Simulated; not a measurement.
# Al2O3: debugging inputs, part 3 of 3

This session on Al2O3 sets out to alter the input in ways that users do by mistake, and trace each outcome to its cause.

DFT r2SCAN, scalar-relativistic, plane waves, PAW.

The input of step 2, to which the differences refer:

```yaml
crystal:
  lattice:
    - [1.500843248, 0.8665122532, 5.76671378]
    - [-1.500843248, 0.8665122532, 5.76671378]
    - [0.0, -1.7330245065, 5.76671378]
  atoms:
    - { symbol: Al, position: [0.80706128, 0.80706128, 0.80706128] }
    - { symbol: Al, position: [0.30673961, 0.30673961, 0.30673961] }
    - { symbol: O, position: [0.97182741, 0.97182741, 0.97182741] }
    - { symbol: O, position: [0.41787587, 0.41787587, 0.41787587] }
    - { symbol: O, position: [0.19349481, 0.19349481, 0.19349481] }
basis:
  ecutwfc: 500
kpoints:
  mp_grid: { grid: [12, 12, 12] }
hamiltonian:
  xc: r2scan
scf:
  occupations: { method: gaussian, width: 0.02 }
output:
  forces: true
  stress: true
  eigenvalues: true
  populations: true
  write_density: true
  write_potential: true
  elf: true
  volumetric_format: npy
```

## (5) Trial 2: an altered input

Edit input.yaml of step 2 so:

```diff
@@ -16,3 +16,3 @@
 hamiltonian:
-  xc: r2scan
+  xc: hse
 scf:
@@ -23,6 +23 @@
   eigenvalues: true
-  populations: true
-  write_density: true
-  write_potential: true
-  elf: true
-  volumetric_format: npy
```

On the command line:

```bash
dft run input.yaml --threads 1 --pin off --max-ram 2560MiB --backend cpu --events-out ev --progress --plain --runs-dir out
```

Log:

```text
Error: YAML parse error: error: line 17 column 7: hamiltonian.xc: unknown variant `hse`, expected one of `lda`, `lda-pw`, `pw92`, `pbe`, `pbesol`, `rpbe`, `revpbe`, `blyp`, `pbe0`, `revpbe0`, `b3lyp`, `b3lyp5`, `hse06`, `wpbeh`, `hiss`, `lc_wpbe`, `cam_b3lyp`, `hf`, `r2scan`, `r2scanh`, `r2scan0`, `r2scan50`
  --> <input>:17:7
   |
15 |   mp_grid: { grid: [12, 12, 12] }
16 | hamiltonian:
17 |   xc: hse
   |       ^ hamiltonian.xc: unknown variant `hse`, expected one of `lda`, `lda-pw`, `pw92`, `pbe`, `pbesol`, `rpbe`, `revpbe`, `blyp`, `pbe0`, `revpbe0`, `b3lyp`, `b3lyp5`, `hse06`, `wpbeh`, `hiss`, `lc_wpbe`, `cam_b3lyp`, `hf`, `r2scan`, `r2scanh`, `r2scan0`, `r2scan50`
18 | scf:
19 |   occupations: { method: gaussian, width: 0.02 }
   |
```

Wall time 0.02 s (1 thread of Intel Xeon 6975P-C (Granite Rapids), shared host); peak memory 0.025 GiB.

**Diagnosis.** The program refused the input before any cycle. The fault is a functional's name that the program doesn't know. The name isn't in the program's list. Remedy: a listed name.

## (6) Trial 3: the input is changed

Input file input.yaml:

```yaml
crystal:
  lattice:
    - [2.8361838251, 1.6374714948, 10.8975140265]
    - [-2.8361838251, 1.6374714948, 10.8975140265]
    - [0.0, -3.2749429898, 10.8975140265]
  atoms:
    - { symbol: Al, position: [0.80706128, 0.80706128, 0.80706128] }
    - { symbol: Al, position: [0.30673961, 0.30673961, 0.30673961] }
    - { symbol: O, position: [0.97182741, 0.97182741, 0.97182741] }
    - { symbol: O, position: [0.41787587, 0.41787587, 0.41787587] }
    - { symbol: O, position: [0.19349481, 0.19349481, 0.19349481] }
basis:
  ecutwfc: 500
kpoints:
  mp_grid: { grid: [6, 6, 6] }
hamiltonian:
  xc: r2scan
scf:
  occupations: { method: gaussian, width: 0.1 }
  max_iter: 65
output:
  forces: true
  stress: true
  eigenvalues: true
```

On the command line:

```bash
dft run input.yaml --threads 1 --pin off --max-ram 2560MiB --backend cpu --events-out ev --progress --plain --runs-dir out
```

Log (excerpt; [...] marks lines left out):

```text
Warning: RAYON_NUM_THREADS=1 ignored (pool sized by the plan → 1); use --threads N
[...]
Pseudopotentials: kind: paw
Pseudopotential: Al, paw, valence charge 3, recommended cutoff 500 eV (meta_gga), Al.paw
Pseudopotential: O, paw, valence charge 6, recommended cutoff 500 eV (meta_gga), O.paw
Functional definition: r2SCAN
[...]
Crystal: 5 atoms, lattice volume = 303.659 Å³
[...]
  atom   5  O      0.00000000     0.00000000    -0.14289270
[...]
--- Stress (GPa, compression-positive) ---
       -3.957640       0.000000      -0.000000
        0.000000      -3.957640      -0.000000
        0.000000      -0.000000      -2.940295
  P = ⅓ Tr σ = -3.6185 GPa (-36.185 kbar)
--- Band table (eV; the first three rows and the last of 32) ---
  k-point 0: bands = ["-19.9025", "-19.8167", "-19.8105", "-6.7815", "-6.5037", "-4.4145", "-4.4145", "-4.2533", "-4.1075", "-4.1075", "-4.0982", "-4.0982", "-4.0445", "-4.0223", "-1.0463", "-0.2758", "-0.2669"]
[...]
```

It took 31 s on 1 thread of Intel Xeon 6975P-C (Granite Rapids), shared host; peak memory 1.2 GiB.

Cause: The run finishes without an error. The fault is lattice vectors in bohr read as angstrom. Every length is 1.89 times too long, so the atoms are nearly free. It gives an energy at zero smearing 5.97 eV per atom above the sound run's, a pressure of -3.6 GPa against 0.7, a largest force of 0.14 eV/Å against 0.02 and no gap against 5.09 eV. The cure is the vectors in angstrom.

## (7) Summary of results

The summary covers parts 1 to 3.

```
quantity                                                              value
 trial 1                   a relaxation cut at too few steps: not converged
 trial 2         a functional's name that the program doesn't know: refused
 trial 3  lattice vectors in bohr read as angstrom: converged, wrong result
```

Of the 3 altered inputs in this session: 1 refused, 1 not converged or ended by an error and 1 finished with a wrong result. Those that finish are the dangerous kind: their numbers look like results, and only the log's warnings or a comparison with a sound run give them away. Spin polarisation is off in the runs that give these values; a magnetic solution could lie lower.
